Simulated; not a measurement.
# Re: candidate structures, part 3 of 4

2 trial structures of Re are relaxed, then compared.

DFT PBEsol, scalar-relativistic, plane waves, PAW. The steps go on from the part before.

### Step 7. Coarse relaxation (candidate B)

File input.yaml:

```yaml
crystal:
  lattice:
    - [0.0, 1.9515918829, 1.9515918829]
    - [1.9515918829, 0.0, 1.9515918829]
    - [1.9515918829, 1.9515918829, 0.0]
  atoms:
    - { symbol: Re, position: [0.0, 0.0, 0.0] }
basis:
  ecutwfc: 420
kpoints:
  mp_grid: { grid: [8, 8, 8] }
hamiltonian:
  xc: pbesol
scf:
  occupations: { method: gaussian, width: 0.1 }
  lower_state_search: "off"
output:
  forces: true
  stress: true
  eigenvalues: true
relax:
  adjacent_minimum: "off"
  f_tol: 0.04
  max_steps: 70
  cell: { stress_tol: 0.4 }
```

The program printed:

```text
Warning: RAYON_NUM_THREADS=1 ignored (pool sized by the plan → 1); use --threads N
Engine: dft, x86_64-unknown-linux-gnu
Pseudopotentials: kind: paw
Pseudopotential: Re, paw, valence charge 15, recommended cutoff 420 eV (normal), Re.paw
Functional definition: PBEsol
  exchange = pbesol_x
  correlation = pbesol_c
Crystal: 1 atoms, lattice volume = 14.866 Å³
Basis set: ecut = 420 eV, 283 PW (Γ), exchange–correlation on 40×40×40 points (8 copies of the dense FFT grid, shifted against one another)
Bands: 12, of which v1, the nominal top of the filled ones, is band 8 counted from 1 (7 counted from 0)
Symmetry: 48 space group operations
Space group: Fm-3m (ITA 225), of the structure as read, at distance tolerance 2.5e-5 Å
k-points: 29 of 512
Non-local potential: Re, projectors of the file, l = 0: 3, l = 1: 2, l = 2: 2, l = 3: 1
PAW form: soft (Blöchl's): semilocal exchange-correlation on the pseudo side does not see the compensation charge
PAW frozen core: Re, regenerated for the run's functional, and the local potential with it (the file was generated under x = pbe(κ = 0.804, μ = 0.2195149727645171), c = pbe(β = 0.06672455060314922))
PAW one-centre angular grid: Re, 590 points (default); XC on 64 Gauss nodes
Initial density: superposition of atomic densities (neutral atoms: chi_scale 0, normalization atom), corrected by the library's trained network
Initial wavefunctions: pseudopotential atomic-orbital guess
Functional: x = pbesol(κ = 0.804, μ = 0.12345679012345678), c = pbesol(β = 0.046)
SCF iter   1: F=—  HF=-10737.152368 eV  |F-HF|=—  |Δ(HF+E_count)|=         —  Δρ=5.63e-3  dr2=2.39e-3  ethr=1.77e-3  ⟨swp⟩=5.0  Hψ=1823  notcnv=0
preconditioner: auto → none  [insulator: Δε(μ)=0.355 eV  Ē_g=11.290 eV  σ=0.100 eV  W_gap=0.51  n_scr=0 (ndim 8)  ℏωp=25.5 eV  f_vac=0.000  D(μ)=1.11/eV (n_scr^D=14)  ε∞_Penn≈6.1]
SCF iter   2: F=—  HF=-10737.152248 eV  |F-HF|=—  |Δ(HF+E_count)|=   1.20e-4  Δρ=2.55e-3  dr2=3.95e-4  ethr=1.59e-5  ⟨swp⟩=1.7  Hψ=626  notcnv=0
SCF iter   3: F=—  HF=-10737.152325 eV  |F-HF|=—  |Δ(HF+E_count)|=   7.68e-5  Δρ=3.73e-4  dr2=6.52e-6  ethr=2.63e-6  ⟨swp⟩=1.2  Hψ=358  notcnv=0
SCF iter   4: F=—  HF=-10737.152323 eV  |F-HF|=—  |Δ(HF+E_count)|=   2.20e-6  Δρ=8.35e-5  dr2=2.25e-7  ethr=4.35e-8  ⟨swp⟩=2.2  Hψ=462  notcnv=0
iter 5 did not close the SCF: its close was put off for the readings that it lacked (scf_convergence_deferred on its scf_iter line)
SCF iter   5: F=-10737.152323 eV  HF=-10737.152323 eV  |F-HF|=9.40e-9  |Δ(HF+E_count)|=   1.59e-7  Δρ=1.21e-5  dr2=1.30e-8  ethr=1.50e-9  ⟨swp⟩=2.6  Hψ=579  notcnv=0
SCF iter   6: F=-10737.152323 eV  HF=-10737.152323 eV  |F-HF|=6.77e-10  |Δ(HF+E_count)|=   4.69e-9  Δρ=3.53e-6  dr2=9.68e-10  ethr=8.69e-11  ⟨swp⟩=2.0  Hψ=1148  notcnv=0
SCF 1 converged in 6 iterations: F = -10737.152323 eV  dr2 = 9.68e-10
relax step   1: F+E_penalty+E_count = -10737.15232311 eV  Δ(F+E_penalty+E_count) = +0.000e0 eV  max|allowed force component| = 0.000e0 eV/Å  Δτ_max = 0.0000 Å  P = -7.221 GPa  Ω = 14.866 Å³  (6 SCF iters, dr2 threshold 1.00e-7 eV, accepted)
Crystal: 1 atoms, lattice volume = 13.898 Å³
Initial density: handed on by an earlier stage of this run
Initial wavefunctions: those handed on with the density
iter 1 solved again at ethr=1.76e-6 eV; its pass at ethr=3.10e-3 eV (dr2=2.64e-4 eV) is discarded
SCF iter   1: F=—  HF=-10737.117494 eV  |F-HF|=—  |Δ(HF+E_count)|=         —  Δρ=2.26e-3  dr2=2.68e-4  ethr=1.76e-6  ⟨swp⟩=2.1  Hψ=2634  notcnv=0
preconditioner: auto → none  [metal: Δε(μ)=0.026 eV  Ē_g=12.054 eV  σ=0.100 eV  W_gap=0.15  n_scr=0 (ndim 8)  ℏωp=26.4 eV  f_vac=0.000  D(μ)=0.99/eV (n_scr^D=14)]
SCF iter   2: F=—  HF=-10737.117693 eV  |F-HF|=—  |Δ(HF+E_count)|=   1.99e-4  Δρ=1.10e-3  dr2=5.86e-5  ethr=1.76e-6  ⟨swp⟩=1.0  Hψ=348  notcnv=0
SCF iter   3: F=—  HF=-10737.117767 eV  |F-HF|=—  |Δ(HF+E_count)|=   7.38e-5  Δρ=2.77e-5  dr2=3.63e-8  ethr=6.67e-10  ⟨swp⟩=5.0  Hψ=1795  notcnv=0
SCF iter   4: F=-10737.117767 eV  HF=-10737.117767 eV  |F-HF|=4.63e-9  |Δ(HF+E_count)|=   2.06e-8  Δρ=8.43e-6  dr2=7.19e-9  ethr=2.42e-10  ⟨swp⟩=2.0  Hψ=1238  notcnv=0
SCF 2 converged in 4 iterations: F = -10737.117767 eV  dr2 = 7.19e-9
relax step   2: F+E_penalty+E_count = -10737.11776680 eV  Δ(F+E_penalty+E_count) = +3.456e-2 eV  max|allowed force component| = 0.000e0 eV/Å  Δτ_max = 0.0000 Å  P = +20.715 GPa  Ω = 13.898 Å³  energy of the carried Pulay correction = +9.472e-4 eV  (4 SCF iters, dr2 threshold 1.00e-7 eV, rejected (line search))
Crystal: 1 atoms, lattice volume = 14.603 Å³
iter 1 solved again at ethr=1.26e-6 eV; its pass at ethr=3.10e-3 eV (dr2=1.89e-4 eV) is discarded
SCF iter   1: F=—  HF=-10737.158965 eV  |F-HF|=—  |Δ(HF+E_count)|=         —  Δρ=1.72e-3  dr2=1.68e-4  ethr=1.26e-6  ⟨swp⟩=2.4  Hψ=2593  notcnv=0
preconditioner: auto → none  [metal: Δε(μ)=0.026 eV  Ē_g=11.498 eV  σ=0.100 eV  W_gap=0.15  n_scr=0 (ndim 8)  ℏωp=25.7 eV  f_vac=0.000  D(μ)=1.08/eV (n_scr^D=14)]
SCF iter   2: F=—  HF=-10737.159077 eV  |F-HF|=—  |Δ(HF+E_count)|=   1.11e-4  Δρ=8.37e-4  dr2=3.66e-5  ethr=1.12e-6  ⟨swp⟩=1.0  Hψ=348  notcnv=0
SCF iter   3: F=—  HF=-10737.159117 eV  |F-HF|=—  |Δ(HF+E_count)|=   4.08e-5  Δρ=2.25e-5  dr2=1.93e-8  ethr=2.44e-7  ⟨swp⟩=1.0  Hψ=348  notcnv=0
SCF iter   4: F=—  HF=-10737.159118 eV  |F-HF|=—  |Δ(HF+E_count)|=   6.62e-7  Δρ=5.09e-6  dr2=1.55e-9  ethr=4.27e-12  ⟨swp⟩=6.1  Hψ=1623  notcnv=0
SCF iter   5: F=-10737.159118 eV  HF=-10737.159118 eV  |F-HF|=1.71e-10  |Δ(HF+E_count)|=  4.38e-10  Δρ=1.42e-6  dr2=2.36e-10  ethr=4.27e-12  ⟨swp⟩=4.0  Hψ=1068  notcnv=0
SCF 3 converged in 5 iterations: F = -10737.159118 eV  dr2 = 2.36e-10
relax step   3: F+E_penalty+E_count = -10737.15911806 eV  Δ(F+E_penalty+E_count) = -6.795e-3 eV  max|allowed force component| = 0.000e0 eV/Å  Δτ_max = 0.0000 Å  P = -0.640 GPa  Ω = 14.603 Å³  energy of the carried Pulay correction = +2.511e-4 eV  (5 SCF iters, accepted)
Crystal: 1 atoms, lattice volume = 14.578 Å³
iter 1 solved again at ethr=1.42e-9 eV; its pass at ethr=3.10e-3 eV (dr2=2.13e-7 eV) is discarded
SCF iter   1: F=—  HF=-10737.159191 eV  |F-HF|=—  |Δ(HF+E_count)|=         —  Δρ=5.40e-5  dr2=1.70e-7  ethr=1.42e-9  ⟨swp⟩=3.0  Hψ=2414  notcnv=0
preconditioner: auto → none  [metal: Δε(μ)=0.025 eV  Ē_g=11.517 eV  σ=0.100 eV  W_gap=0.14  n_scr=0 (ndim 8)  ℏωp=25.7 eV  f_vac=0.000  D(μ)=1.08/eV (n_scr^D=14)]
SCF iter   2: F=-10737.159191 eV  HF=-10737.159191 eV  |F-HF|=4.42e-8  |Δ(HF+E_count)|=   8.92e-7  Δρ=2.64e-5  dr2=3.70e-8  ethr=6.67e-10  ⟨swp⟩=3.0  Hψ=1114  notcnv=0
SCF 4 converged in 2 iterations: F = -10737.159191 eV  dr2 = 3.70e-8
relax step   4: F+E_penalty+E_count = -10737.15919056 eV  Δ(F+E_penalty+E_count) = -7.250e-5 eV  max|allowed force component| = 0.000e0 eV/Å  Δτ_max = 0.0000 Å  P = +0.024 GPa  Ω = 14.578 Å³  energy of the carried Pulay correction = +2.752e-4 eV  (2 SCF iters, dr2 threshold 1.00e-7 eV, accepted)
Initial wavefunctions: pseudopotential atomic-orbital guess (no wavefunctions were taken with the density)
iter 1 solved again at ethr=3.21e-8 eV; its pass at ethr=3.10e-3 eV (dr2=4.81e-6 eV) is discarded
SCF iter   1: F=—  HF=-10737.158928 eV  |F-HF|=—  |Δ(HF+E_count)|=         —  Δρ=6.29e-5  dr2=1.19e-7  ethr=3.21e-8  ⟨swp⟩=3.0  Hψ=2761  notcnv=0
SCF iter   2: F=—  HF=-10737.158928 eV  |F-HF|=—  |Δ(HF+E_count)|=   6.59e-7  Δρ=2.85e-5  dr2=2.15e-8  ethr=7.95e-10  ⟨swp⟩=1.5  Hψ=419  notcnv=0
SCF iter   3: F=-10737.158928 eV  HF=-10737.158928 eV  |F-HF|=3.46e-11  |Δ(HF+E_count)|=   5.61e-9  Δρ=2.00e-6  dr2=2.90e-10  ethr=4.27e-12  ⟨swp⟩=3.1  Hψ=1344  notcnv=0
SCF 5 converged in 3 iterations: F = -10737.158928 eV  dr2 = 2.90e-10
relax step   5: F+E_penalty+E_count = -10737.15892784 eV  Δ(F+E_penalty+E_count) = +2.627e-4 eV  max|allowed force component| = 0.000e0 eV/Å  Δτ_max = 0.0000 Å  P = +0.018 GPa  Ω = 14.578 Å³  stress off target by 1.76e-2 GPa  SCF on the basis re-selected at this cell (its energy is not comparable with the rows above)  (3 SCF iters)
basis re-selected at this cell: Δ(F+E_penalty+E_count) = +2.627e-4 eV, ΔP = -0.006 GPa vs the last step (what re-selecting the basis moved, of the pressure what is left beyond the Pulay correction that the steps carried, after the strain that the cell walked since its last selection, with what the two solves' SCF thresholds leave and, on support functions, any second-order correction that the steps lacked; it is no measure of the basis error at this ecutwfc). This SCF's stress stands 1.76e-2 GPa from its target on what of the cell is left free (relax.cell.stress_tol is 4.00e-1 GPa) and its largest allowed force component is 0.00e0 eV/Å (relax.f_tol is 4.00e-2 eV/Å): within both
SCF converged after 3 iterations
Free energy (F): -10737.158928 eV
Harris-Foulkes:  -10737.158928 eV  (|F-HF|=3.46e-11)
Internal energy: -10737.153532 eV  (E = F + TS)
E sigma→0 (E₀):  -10737.156230 eV
Entropy (-TS):   -0.005396 eV (-5.396 meV/atom)
Fermi energy:    24.532593 eV
--- Per-component energies (eV) ---
  E_band       = -69.875385
  E_kinetic    = 542.172591
  E_local      = -752.337181  (includes V_loc(G=0)·N_el)
  E_nonlocal   = 50.950118
  E_hartree    = 269.709417
  E_xc         = -401.554899
  E_vxc        = -304.445542  (∫ρ·V_xc dr)
  E_paw        = -8530.992695  (= ΣΔE_a)
  E_vpaw       = -145.633624  (= ΣTr[D̂ρ^β])
  E_aug_tail   = -0.000083  (compensation charges beyond the density's cutoff)
  E_ewald      = -1915.334062
  E_core_change = 0.233262  (= ΣΔE_core)
  E_smearing   = -0.005396  (= −TS)
  E_closure    = 0.000000  (closes the sum)
  Σ components = -10737.158928   (vs F -10737.158928, Δ=0.00e0)
--- Forces (eV/Å), atoms counted from 1 ---
  atom   1  Re    -0.00000000     0.00000000    -0.00000000
  max |Σ_I F_I| component: 1.23e-32 eV/Å
--- Stress (GPa, compression-positive) ---
        0.017610      -0.000000      -0.000000
       -0.000000       0.017610      -0.000000
       -0.000000       0.000000       0.017610
  P = ⅓ Tr σ = 0.0176 GPa (0.176 kbar)
--- Band table (eV; the first three rows and the last of 29) ---
  k-point 0: bands = ["-55.6468", "-16.9059", "-16.9059", "-16.9059", "14.1335", "22.4104", "22.4104", "22.4104", "25.6693", "25.6693", "37.3458", "42.9647"]
  k-point 1: bands = ["-55.6289", "-17.1028", "-16.9314", "-16.9314", "14.8517", "21.9642", "22.7114", "22.7114", "25.4476", "25.4476", "38.6352", "40.8002"]
  k-point 2: bands = ["-55.5855", "-17.5611", "-16.9922", "-16.9922", "16.4697", "21.5658", "22.8853", "22.8853", "25.7969", "25.7969", "37.6969", "41.5122"]
  k-point 28: bands = ["-55.4830", "-17.7389", "-17.7389", "-17.3842", "19.2901", "21.0871", "21.0871", "24.5309", "29.0540", "34.5624", "35.1262", "35.1262"]
--- Relaxed structure (4 steps of the walk, 3 accepted, 1 SCFs on fresh bases) ---
  F+E_penalty+E_count = -10737.15892784 eV   max|allowed force component| = 0.000e0 eV/Å   (the final SCF, on the basis selected at the relaxed cell)
  cell:  # Å, volume = 14.5780 Å³
    - [-8.279979553455336e-35, 1.938902942485295, 1.938902942485295]
    - [1.938902942485295, -3.694144723849303e-34, 1.938902942485295]
    - [1.938902942485295, 1.938902942485295, -6.369215041119491e-36]
  atoms:
    - { symbol: Re, position: [0.0, 0.0, 0.0] }
```

Run time: 6.3 s. Hardware: 1 thread of an x86-64 CPU, shared host; peak memory 0.34 GiB.

Relaxation path:

| step | energy from step 1 (eV/cell) | largest force component (eV/Å) | pressure (GPa) | volume (Å³) |
| --- | --- | --- | --- | --- |
| 1 | 0.0000 | 0.0000 | -7.22 | 14.87 |
| 2 | 0.0346 | 0.0000 | 20.71 | 13.90 |
| 3 | -0.0068 | 0.0000 | -0.64 | 14.60 |
| 4 | -0.0069 | 0.0000 | 0.02 | 14.58 |
| 5 | -0.0066 | 0.0000 | 0.02 | 14.58 |

Step 1 is the start. Step 5 repeats the geometry before it on a plane-wave basis chosen anew for that cell, so its energy need not be comparable with the rows above. The walk judges its steps with a correction for the finite basis (Pulay term) that this column leaves out, so accepted steps can climb here and lower ones be refused.

Lengths and angles in the start's conventional setting:

|  | before | after | change |
| --- | --- | --- | --- |
| a (Å) | 3.903 | 3.878 | -0.7 % |
| b (Å) | 3.903 | 3.878 | -0.7 % |
| c (Å) | 3.903 | 3.878 | -0.7 % |
| volume (Å³/atom) | 14.87 | 14.58 | -1.9 % |
| shortest distance (Å) | 2.760 | 2.742 | -0.7 % |
| space group (0.01 Å) | Fm-3m | Fm-3m | same |

Forces and stress were held to the start's 48 operations: a distortion of lower symmetry was not tested.

[end of part 3 of 4]
